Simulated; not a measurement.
# TiH (quartet): one geometry, many settings at distance Ti1–H2 = 1.935 Å, part 2 of 2

Gaussian basis; the settings change from run to run.

## 6. CCSDT(Q)/B on ROHF/6-31G

in.yaml

```yaml
crystal:
  periodic: [false, false, false]
  atoms:
    - {symbol: Ti, position_ang: [0.000000, 0.000000, 0.000000]}
    - {symbol: H, position_ang: [0.000000, 0.000000, 1.935000]}
basis:
  gaussian: {orbitals: 6-31G}
magnetization: {spin_polarized: false, initial_magnetization: 3}
correlation: {method: ccsdt_q_b, electrons: outside_noble_gas}
output: {forces: true}
```

Command:

```sh
$ dft run in.yaml --threads 1 --pin off --events-out ev --progress --plain --max-ram 2393MiB
```

What it wrote:

```text
Functional definition: HF
  name "HF"
  cite "Fock, Z. Phys. 61, 126 (1930) doi:10.1007/BF01340294"
  parent pbe
  exchange = exact_x
  correlation = 0
648 factors; integrals over basis functions are off by at most 1.7e-7 eV
mean field evaluation 1: about -23086.1596 eV, gradient 2.9e1 eV
mean field evaluation 2: about -23086.6708 eV, gradient 2.9e1 eV
mean field evaluation 4: about -23095.9935 eV, gradient 9.4e0 eV
mean field evaluation 8: about -23098.2415 eV, gradient 2.6e0 eV
mean field evaluation 16: about -23099.3338 eV, gradient 1.5e-2 eV
mean field evaluation 32: about -23099.3810 eV, gradient 2.2e-3 eV
mean field evaluation 64: about -23099.3338 eV, gradient 4.9e-4 eV
mean field evaluation 96: about -23099.1419 eV, gradient 5.1e-4 eV
mean field evaluation 128: about -23099.1478 eV, gradient 2.7e-3 eV
mean field evaluation 160: about -23099.3295 eV, gradient 8.4e-1 eV
mean field evaluation 192: about -23099.2760 eV, gradient 1.5e0 eV
mean field evaluation 224: about -23099.3405 eV, gradient 1.9e-1 eV
mean field evaluation 256: about -23098.9061 eV, gradient 1.9e0 eV
mean field evaluation 288: about -23099.1254 eV, gradient 6.6e-1 eV
mean field evaluation 320: about -23099.1478 eV, gradient 8.1e-5 eV
mean field evaluation 352: about -23099.3809 eV, gradient 3.1e-2 eV
mean field evaluation 384: about -23099.3338 eV, gradient 1.3e-3 eV
mean field evaluation 416: about -23096.9854 eV, gradient 1.1e0 eV
mean field evaluation 448: about -23096.9563 eV, gradient 3.4e-4 eV
mean field evaluation 480: about -23095.4694 eV, gradient 4.1e-1 eV
mean field evaluation 512: about -23096.3714 eV, gradient 1.3e0 eV
mean field evaluation 544: about -23093.9730 eV, gradient 7.6e0 eV
mean field evaluation 576: about -23095.3607 eV, gradient 2.1e-1 eV
mean field evaluation 608: about -23095.0916 eV, gradient 1.0e1 eV
mean field evaluation 640: about -23098.6705 eV, gradient 7.0e0 eV
mean field evaluation 672: about -23099.1419 eV, gradient 1.4e-2 eV
mean field evaluation 704: about -23099.3326 eV, gradient 1.2e-1 eV
mean field evaluation 736: about -23099.1476 eV, gradient 8.3e-2 eV
mean field evaluation 768: about -23095.8386 eV, gradient 4.7e0 eV
mean field evaluation 800: about -23095.8189 eV, gradient 5.8e0 eV
mean field evaluation 832: about -23096.5602 eV, gradient 3.5e-1 eV
mean field evaluation 864: about -23096.0323 eV, gradient 1.7e-1 eV
mean field evaluation 896: about -23096.0303 eV, gradient 2.6e-1 eV
mean field evaluation 928: about -23096.8004 eV, gradient 2.3e-1 eV
mean field evaluation 960: about -23096.5294 eV, gradient 6.4e-2 eV
mean field evaluation 992: about -23098.6829 eV, gradient 1.7e0 eV
mean field evaluation 1024: about -23095.3415 eV, gradient 5.5e-1 eV
mean field evaluation 1056: about -23094.9703 eV, gradient 1.3e1 eV
mean field evaluation 1088: about -23099.1419 eV, gradient 1.8e-2 eV
mean field evaluation 1120: about -23098.5698 eV, gradient 7.5e-1 eV
mean field evaluation 1152: about -23097.0043 eV, gradient 5.7e0 eV
mean field evaluation 1184: about -23095.8606 eV, gradient 9.0e0 eV
mean field evaluation 1216: about -23097.0130 eV, gradient 3.7e-4 eV
mean field evaluation 1248: about -23097.0137 eV, gradient 1.6e-1 eV
mean field evaluation 1280: about -23096.5296 eV, gradient 1.2e-2 eV
mean field evaluation 1312: about -23096.9115 eV, gradient 1.9e-2 eV
mean field evaluation 1344: about -23095.6952 eV, gradient 4.3e0 eV
mean field evaluation 1376: about -23094.7765 eV, gradient 1.3e1 eV
mean field evaluation 1408: about -23099.3338 eV, gradient 3.0e-3 eV
mean field evaluation 1440: about -23096.9906 eV, gradient 9.3e-2 eV
mean field evaluation 1472: about -23096.9762 eV, gradient 8.0e-1 eV
mean field evaluation 1504: about -23096.9956 eV, gradient 9.4e-2 eV
mean field evaluation 1536: about -23096.3715 eV, gradient 5.7e0 eV
mean field -23099.38098368 eV, -848.8865938275 hartree, gradient 1.8e-6 eV, S^2 3.750000; 28 other end points of the search recorded, 0 dependent functions left out
mean field evaluation 1568: about -23097.7143 eV, gradient 9.1e0 eV
mean field evaluation 1600: about -23099.3917 eV, gradient 1.0e-1 eV
mean field evaluation 1632: about -23099.3607 eV, gradient 3.8e-1 eV
mean field evaluation 1664: about -23099.1306 eV, gradient 1.2e0 eV
mean field evaluation 1696: about -23099.3436 eV, gradient 1.0e-4 eV
determinant -23099.38098368 eV, -848.8865938275 hartree, with singles and doubles -23100.21815267 eV, -848.9173592202 hartree
determinant -23099.33378178 eV, -848.8848591896 hartree, with singles and doubles -23100.16944514 eV, -848.9155692515 hartree
determinant -23099.14777530 eV, -848.8780235774 hartree, with singles and doubles -23099.97071235 eV, -848.9082659564 hartree
determinant -23099.14189041 eV, -848.8778073120 hartree, with singles and doubles -23100.10176205 eV, -848.9130819442 hartree
determinant -23098.86041647 eV, -848.8674633354 hartree, with singles and doubles -23099.87194543 eV, -848.9046363388 hartree
determinant -23098.85549253 eV, -848.8672823838 hartree, with singles and doubles -23099.84914596 eV, -848.9037984740 hartree
determinant -23098.52749124 eV, -848.8552285586 hartree, with singles and doubles -23099.57380647 eV, -848.8936799342 hartree
determinant -23097.01296991 eV, -848.7995709266 hartree, with singles and doubles -23098.08183227 eV, -848.8388508938 hartree
determinant -23096.95633269 eV, -848.7974895470 hartree, with singles and doubles -23098.01390361 eV, -848.8363545616 hartree
determinant -23096.91145744 eV, -848.7958404119 hartree, with singles and doubles -23097.95839312 eV, -848.8343145885 hartree
determinant -23096.80192269 eV, -848.7918150844 hartree, with singles and doubles -23098.01485624 eV, -848.8363895701 hartree
determinant -23096.63943419 eV, -848.7858437419 hartree, with singles and doubles -23097.74060682 eV, -848.8263110896 hartree
determinant -23096.52964718 eV, -848.7818091438 hartree, with singles and doubles -23097.72371517 eV, -848.8256903331 hartree
determinant -23099.38098368 eV, -848.8865938275 hartree, with singles and doubles -23100.23780460 eV, -848.9180814154 hartree
determinant -23099.33378178 eV, -848.8848591896 hartree, with singles and doubles -23100.22081706 eV, -848.9174571348 hartree
determinant -23099.14777530 eV, -848.8780235774 hartree, with singles and doubles -23099.97211058 eV, -848.9083173402 hartree
determinant -23099.14189041 eV, -848.8778073120 hartree, with singles and doubles -23100.21457292 eV, -848.9172276672 hartree
determinant -23098.86041647 eV, -848.8674633354 hartree, with singles and doubles -23100.09846153 eV, -848.9129606521 hartree
determinant -23098.85549253 eV, -848.8672823838 hartree, with singles and doubles -23100.02286717 eV, -848.9101826105 hartree
9 core orbitals not correlated: weight in the atoms' cores, before any rotation towards them, 1.000 or more for the frozen orbitals, at most 0.000 for the correlated occupied ones
reference -23099.38098368 eV, -848.8865938275 hartree; 4, 1 occupied and 18, 21 virtual orbitals, 648 factors
second order -0.55453733 eV of doubles, -0.00407499 eV of singles
cycle   1  -0.70821053 eV  change   -1.5e-1 eV  update   4.5e-2
cycle   2  -0.82340053 eV  change   -1.2e-1 eV  update   2.8e-2
cycle   3  -0.84762227 eV  change   -2.4e-2 eV  update   1.6e-2
cycle   4  -0.85961056 eV  change   -1.2e-2 eV  update   1.0e-2
cycle   5  -0.86553703 eV  change   -5.9e-3 eV  update   5.2e-3
cycle   6  -0.86673288 eV  change   -1.2e-3 eV  update   2.9e-3
cycle   7  -0.86763585 eV  change   -9.0e-4 eV  update   2.3e-3
cycle   8  -0.86849489 eV  change   -8.6e-4 eV  update   1.8e-3
cycle   9  -0.86871039 eV  change   -2.2e-4 eV  update   1.7e-3
cycle  10  -0.86914589 eV  change   -4.4e-4 eV  update   1.7e-3
cycle  11  -0.86952000 eV  change   -3.7e-4 eV  update   1.6e-3
cycle  12  -0.86982944 eV  change   -3.1e-4 eV  update   1.6e-3
cycle  13  -0.87000479 eV  change   -1.8e-4 eV  update   1.6e-3
cycle  14  -0.87023192 eV  change   -2.3e-4 eV  update   1.6e-3
cycle  15  -0.87080036 eV  change   -5.7e-4 eV  update   1.6e-3
cycle  16  -0.87323688 eV  change   -2.4e-3 eV  update   1.6e-3
cycle  17  -0.88002733 eV  change   -6.8e-3 eV  update   1.6e-3
cycle  18  -0.89996934 eV  change   -2.0e-2 eV  update   1.5e-3
cycle  19  -0.90816086 eV  change   -8.2e-3 eV  update   1.2e-3
cycle  20  -0.91469007 eV  change   -6.5e-3 eV  update   9.4e-4
cycle  21  -0.91429700 eV  change    3.9e-4 eV  update   8.0e-4
cycle  22  -0.91983081 eV  change   -5.5e-3 eV  update   5.7e-4
cycle  23  -0.91482627 eV  change    5.0e-3 eV  update   4.9e-4
cycle  24  -0.92040174 eV  change   -5.6e-3 eV  update   3.4e-4
cycle  25  -0.91762634 eV  change    2.8e-3 eV  update   3.3e-4
cycle  26  -0.91912807 eV  change   -1.5e-3 eV  update   1.7e-4
cycle  27  -0.91837202 eV  change    7.6e-4 eV  update   1.5e-4
cycle  28  -0.91823293 eV  change    1.4e-4 eV  update   8.7e-5
cycle  29  -0.91821638 eV  change    1.7e-5 eV  update   7.0e-5
cycle  30  -0.91822163 eV  change   -5.2e-6 eV  update   5.7e-5
cycle  31  -0.91822798 eV  change   -6.3e-6 eV  update   4.6e-5
cycle  32  -0.91823741 eV  change   -9.4e-6 eV  update   3.7e-5
cycle  33  -0.91824142 eV  change   -4.0e-6 eV  update   2.9e-5
cycle  34  -0.91825743 eV  change   -1.6e-5 eV  update   2.3e-5
cycle  35  -0.91826220 eV  change   -4.8e-6 eV  update   1.7e-5
cycle  36  -0.91826401 eV  change   -1.8e-6 eV  update   9.9e-6
cycle  37  -0.91827000 eV  change   -6.0e-6 eV  update   6.7e-6
cycle  38  -0.91827527 eV  change   -5.3e-6 eV  update   3.4e-6
cycle  39  -0.91827872 eV  change   -3.4e-6 eV  update   2.1e-6
cycle  40  -0.91828048 eV  change   -1.8e-6 eV  update   1.4e-6
cycle  41  -0.91828198 eV  change   -1.5e-6 eV  update   1.0e-6
cycle  42  -0.91828062 eV  change    1.4e-6 eV  update   7.8e-7
cycle  43  -0.91828141 eV  change   -7.9e-7 eV  update   5.3e-7
cycle  44  -0.91828180 eV  change   -3.9e-7 eV  update   3.5e-7
cycle  45  -0.91828219 eV  change   -3.9e-7 eV  update   2.4e-7
cycle  46  -0.91828222 eV  change   -2.2e-8 eV  update   2.1e-7
cycle  47  -0.91828272 eV  change   -5.1e-7 eV  update   2.1e-7
cycle   1  -0.91828242 eV  update   1.4e-7
cycle   2  -0.91828241 eV  change    8.7e-9 eV  update   1.2e-7
cycle   3  -0.91828239 eV  change    2.0e-8 eV  update   9.6e-8
cycle   4  -0.91828236 eV  change    2.3e-8 eV  update   7.0e-8
cycle   5  -0.91828236 eV  change    7.4e-9 eV  update   5.3e-8
cycle   6  -0.91828235 eV  change    1.4e-9 eV  update   4.5e-8
cycle   7  -0.91828235 eV  change    2.4e-9 eV  update   3.8e-8
cycle   8  -0.91828235 eV  change    4.2e-9 eV  update   3.3e-8
cycle   9  -0.91828233 eV  change    1.6e-8 eV  update   3.1e-8
cycle  10  -0.91828231 eV  change    2.0e-8 eV  update   3.1e-8
cycle  11  -0.91828228 eV  change    2.9e-8 eV  update   3.4e-8
cycle  12  -0.91828220 eV  change    8.1e-8 eV  update   3.5e-8
cycle  13  -0.91828211 eV  change    9.0e-8 eV  update   4.1e-8
cycle  14  -0.91828205 eV  change    5.8e-8 eV  update   4.5e-8
perturbative correction -0.00345576 eV, -0.0001269970 hartree
WARN: these amplitudes may be one of several solutions (largest doubles amplitude 0.90, level shift 0.00 eV)
the calculation of the forces begins
Total energy: -23100.30272150 eV, -848.9204670676 hartree
Atom 0 at     0.000000     0.000000     0.000000 Å, force    -0.000000     0.000000     0.481372 eV/Å
Atom 1 at     0.000000     0.000000     1.935000 Å, force     0.000000    -0.000000    -0.481372 eV/Å
Dipole moment:     0.000000     0.000000    -0.400264 e Å
```

Wall time 23 s (1 thread of Arm Neoverse V2, shared host).

From the report: correlation -0.9217 eV; T1 0.067; largest double amplitude 0.90. The report flags that the cluster equations may have other roots.

## 7. CCSD on UHF/def2-TZVP

in.yaml

```yaml
crystal:
  periodic: [false, false, false]
  atoms:
    - {symbol: Ti, position_ang: [0.000000, 0.000000, 0.000000]}
    - {symbol: H, position_ang: [0.000000, 0.000000, 1.935000]}
basis:
  gaussian: {orbitals: def2-TZVP}
magnetization: {spin_polarized: true, initial_magnetization: 3}
correlation: {method: ccsd, electrons: all}
output: {forces: true}
```

Same command.

What it wrote:

```text
Functional definition: HF
  name "HF"
  cite "Fock, Z. Phys. 61, 126 (1930) doi:10.1007/BF01340294"
  parent pbe
  exchange = exact_x
  correlation = 0
450 factors; integrals over basis functions are off by at most 1.5e-3 eV
mean field evaluation 1: about -23098.8103 eV, gradient 1.2e1 eV
mean field evaluation 2: about -23098.8131 eV, gradient 1.2e1 eV
mean field evaluation 4: about -23100.5789 eV, gradient 2.5e0 eV
mean field evaluation 8: about -23100.7760 eV, gradient 3.0e-1 eV
mean field evaluation 16: about -23100.8809 eV, gradient 7.9e-1 eV
mean field evaluation 32: about -23099.6623 eV, gradient 3.3e-1 eV
mean field evaluation 64: about -23096.6600 eV, gradient 1.8e1 eV
mean field evaluation 96: about -23101.0603 eV, gradient 2.1e-6 eV
mean field evaluation 128: about -23100.9644 eV, gradient 2.7e-6 eV
mean field evaluation 160: about -23101.1121 eV, gradient 5.9e-1 eV
mean field evaluation 192: about -23101.2479 eV, gradient 1.7e-1 eV
mean field evaluation 224: about -23101.2342 eV, gradient 5.6e-1 eV
mean field evaluation 256: about -23101.3080 eV, gradient 1.0e-1 eV
mean field evaluation 288: about -23101.2330 eV, gradient 3.0e-6 eV
mean field evaluation 320: about -23101.2329 eV, gradient 1.7e-2 eV
mean field evaluation 352: about -23100.3777 eV, gradient 2.4e0 eV
mean field evaluation 384: about -23100.6663 eV, gradient 1.5e0 eV
mean field evaluation 416: about -23098.5090 eV, gradient 1.4e1 eV
mean field evaluation 448: about -23099.6725 eV, gradient 1.6e-1 eV
mean field evaluation 480: about -23099.8162 eV, gradient 8.0e-1 eV
mean field evaluation 512: about -23099.8794 eV, gradient 2.0e0 eV
mean field evaluation 544: about -23099.9114 eV, gradient 2.2e-3 eV
mean field evaluation 576: about -23097.6401 eV, gradient 1.2e-3 eV
mean field evaluation 608: about -23101.0602 eV, gradient 1.7e-2 eV
mean field evaluation 640: about -23101.0601 eV, gradient 4.1e-2 eV
mean field evaluation 672: about -23100.9644 eV, gradient 1.3e-3 eV
mean field evaluation 704: about -23099.9115 eV, gradient 5.6e-2 eV
mean field evaluation 736: about -23099.9339 eV, gradient 1.6e0 eV
mean field evaluation 768: about -23099.4844 eV, gradient 9.5e-2 eV
mean field evaluation 800: about -23099.4865 eV, gradient 3.3e-3 eV
mean field evaluation 832: about -23099.4198 eV, gradient 1.0e0 eV
mean field evaluation 864: about -23099.3188 eV, gradient 9.6e-1 eV
mean field evaluation 896: about -23098.7668 eV, gradient 1.5e0 eV
mean field evaluation 928: about -23097.3712 eV, gradient 1.2e-1 eV
mean field evaluation 960: about -23097.4137 eV, gradient 5.8e0 eV
mean field evaluation 992: about -23098.1980 eV, gradient 1.4e-2 eV
mean field evaluation 1024: about -23100.6645 eV, gradient 5.1e0 eV
mean field evaluation 1056: about -23099.4868 eV, gradient 8.2e0 eV
mean field evaluation 1088: about -23098.1606 eV, gradient 4.4e-1 eV
mean field evaluation 1120: about -23098.1430 eV, gradient 3.1e0 eV
mean field evaluation 1152: about -23097.8733 eV, gradient 6.3e-4 eV
mean field evaluation 1184: about -23100.4576 eV, gradient 4.1e-1 eV
mean field evaluation 1216: about -23099.4703 eV, gradient 6.6e0 eV
mean field evaluation 1248: about -23099.6723 eV, gradient 9.7e-4 eV
mean field evaluation 1280: about -23099.4865 eV, gradient 1.5e-2 eV
mean field evaluation 1312: about -23097.0477 eV, gradient 1.5e1 eV
mean field evaluation 1344: about -23101.0152 eV, gradient 2.1e0 eV
mean field evaluation 1376: about -23100.9602 eV, gradient 1.2e-1 eV
mean field evaluation 1408: about -23097.1871 eV, gradient 2.1e1 eV
mean field evaluation 1440: about -23096.1851 eV, gradient 1.5e1 eV
mean field evaluation 1472: about -23099.9071 eV, gradient 4.0e-1 eV
mean field evaluation 1504: about -23097.8695 eV, gradient 1.6e-2 eV
mean field evaluation 1536: about -23100.0342 eV, gradient 1.7e0 eV
mean field evaluation 1568: about -23100.3741 eV, gradient 7.5e-1 eV
mean field evaluation 1600: about -23100.4594 eV, gradient 2.6e-3 eV
mean field evaluation 1632: about -23100.4508 eV, gradient 5.6e-2 eV
mean field -23101.29342043 eV, -848.9568745819 hartree, gradient 9.3e-6 eV, S^2 3.755138; 33 other end points of the search recorded, 0 dependent functions left out
determinant -23101.29342043 eV, -848.9568745819 hartree, with singles and doubles -23109.29618932 eV, -849.2509709138 hartree
determinant -23101.23304123 eV, -848.9546556871 hartree, with singles and doubles -23109.22572955 eV, -849.2483815651 hartree
determinant -23101.06027030 eV, -848.9483064724 hartree, with singles and doubles -23109.17197148 eV, -849.2464059925 hartree
determinant -23100.96435159 eV, -848.9447815248 hartree, with singles and doubles -23108.83171347 eV, -849.2339017415 hartree
determinant -23100.78220368 eV, -848.9380877128 hartree, with singles and doubles -23108.91039017 eV, -849.2367930569 hartree
determinant -23100.73653474 eV, -848.9364094102 hartree, with singles and doubles -23108.81223017 eV, -849.2331857434 hartree
determinant -23100.45940642 eV, -848.9262251322 hartree, with singles and doubles -23108.82803480 eV, -849.2337665527 hartree
determinant -23099.91180146 eV, -848.9061010210 hartree, with singles and doubles -23108.25667316 eV, -849.2127693998 hartree
determinant -23099.67334062 eV, -848.8973377470 hartree, with singles and doubles -23108.03575383 eV, -849.2046507641 hartree
determinant -23099.67289911 eV, -848.8973215215 hartree, with singles and doubles -23107.97379089 eV, -849.2023736679 hartree
determinant -23099.67230480 eV, -848.8972996812 hartree, with singles and doubles -23107.90237820 eV, -849.1997492999 hartree
determinant -23099.48653776 eV, -848.8904728684 hartree, with singles and doubles -23107.89409138 eV, -849.1994447649 hartree
determinant -23098.66589064 eV, -848.8603146429 hartree, with singles and doubles -23107.21664752 eV, -849.1745491622 hartree
determinant -23098.19802038 eV, -848.8431207282 hartree, with singles and doubles -23106.07569325 eV, -849.1326198665 hartree
determinant -23097.87325181 eV, -848.8311857032 hartree, with singles and doubles -23105.83328910 eV, -849.1237116781 hartree
determinant -23097.86952148 eV, -848.8310486160 hartree, with singles and doubles -23105.89920515 eV, -849.1261340483 hartree
determinant -23101.29342043 eV, -848.9568745819 hartree, with singles and doubles -23109.31455805 eV, -849.2516459522 hartree
determinant -23101.23304123 eV, -848.9546556871 hartree, with singles and doubles -23109.24683543 eV, -849.2491571919 hartree
determinant -23101.06027030 eV, -848.9483064724 hartree, with singles and doubles -23109.19168992 eV, -849.2471306318 hartree
determinant -23100.96435159 eV, -848.9447815248 hartree, with singles and doubles -23108.83306211 eV, -849.2339513029 hartree
determinant -23100.78220368 eV, -848.9380877128 hartree, with singles and doubles -23108.92845825 eV, -849.2374570465 hartree
determinant -23100.73653474 eV, -848.9364094102 hartree, with singles and doubles -23108.84535837 eV, -849.2344031821 hartree
determinant -23100.45940642 eV, -848.9262251322 hartree, with singles and doubles -23108.86133539 eV, -849.2349903268 hartree
reference -23101.29342043 eV, -848.9568745819 hartree; 13, 10 occupied and 38, 41 virtual orbitals, 450 factors
second order -7.23866764 eV of doubles, -0.00000000 eV of singles
cycle   1  -8.02113715 eV  change    4.6e-7 eV  update   4.4e-6
cycle   2  -8.02113535 eV  change    1.8e-6 eV  update   3.8e-6
cycle   3  -8.02113520 eV  change    1.4e-7 eV  update   2.6e-6
cycle   4  -8.02113511 eV  change    9.2e-8 eV  update   1.5e-6
cycle   5  -8.02113451 eV  change    6.0e-7 eV  update   6.1e-7
cycle   6  -8.02113458 eV  change   -6.8e-8 eV  update   3.2e-7
cycle   7  -8.02113491 eV  change   -3.2e-7 eV  update   2.0e-7
cycle   8  -8.02113496 eV  change   -5.1e-8 eV  update   1.2e-7
cycle   9  -8.02113494 eV  change    1.7e-8 eV  update   9.5e-8
cycle  10  -8.02113491 eV  change    2.7e-8 eV  update   8.1e-8
cycle  11  -8.02113487 eV  change    3.9e-8 eV  update   7.2e-8
cycle  12  -8.02113489 eV  change   -1.9e-8 eV  update   6.3e-8
the calculation of the forces begins
Total energy: -23109.31455533 eV, -849.2516458523 hartree
Atom 0 at     0.000000     0.000000     0.000000 Å, force    -0.000000    -0.000000     1.126627 eV/Å
Atom 1 at     0.000000     0.000000     1.935000 Å, force     0.000000    -0.000000    -1.126627 eV/Å
Dipole moment:    -0.000000     0.000000    -0.650193 e Å
```

It took 88 s on 1 thread of Arm Neoverse V2, shared host.

From the report: ⟨S²⟩ of the determinant 3.755 (pure quartet: 3.75); correlation -8.0211 eV; T1 0.037; largest double amplitude 0.07.

## 8. The runs in one table

Where basis and cores are those of an earlier FCI/def2-TZVP run (-23102.7694 eV), and the records show the same count of frozen orbitals and kind of state, the miss against it is given; a blank cell means that this couldn't be shown. † marks a result that the program doubts.

```
                               level         correlated  functions  energy (eV)  from FCI (meV)   time
               CCSD(T) on ROHF/6-31G            valence         31  -23103.9781                   11 s
                           FCI/6-31G  outside noble gas         31  -23100.3001                  6.5 s
               MP2 on ROHF/def2-TZVP  outside noble gas         51  -23102.2928           476.6  4.6 s
BCCD(T)/def2-TZVP (on PBE0 orbitals)            valence         51  -23108.9602                   21 s
          CCSDT(Q)/B on ROHF/6-31G †  outside noble gas         31  -23100.3027                   23 s
               CCSD on UHF/def2-TZVP                all         51  -23109.3146                   88 s
```

## 9. Results

This closing draws on all 2 parts.

| quantity | value |
| --- | --- |
| runs | 6 |
| quickest | MP2 on ROHF/def2-TZVP, 4.6 s |
| slowest | CCSD on UHF/def2-TZVP, 88 s |

What this shows: Total energies in different bases, with other cores or another treatment of relativity can't be set against each other. CCSD on UHF/def2-TZVP took 19 times as long as MP2 on ROHF/def2-TZVP; the jobs differ in more than the method.
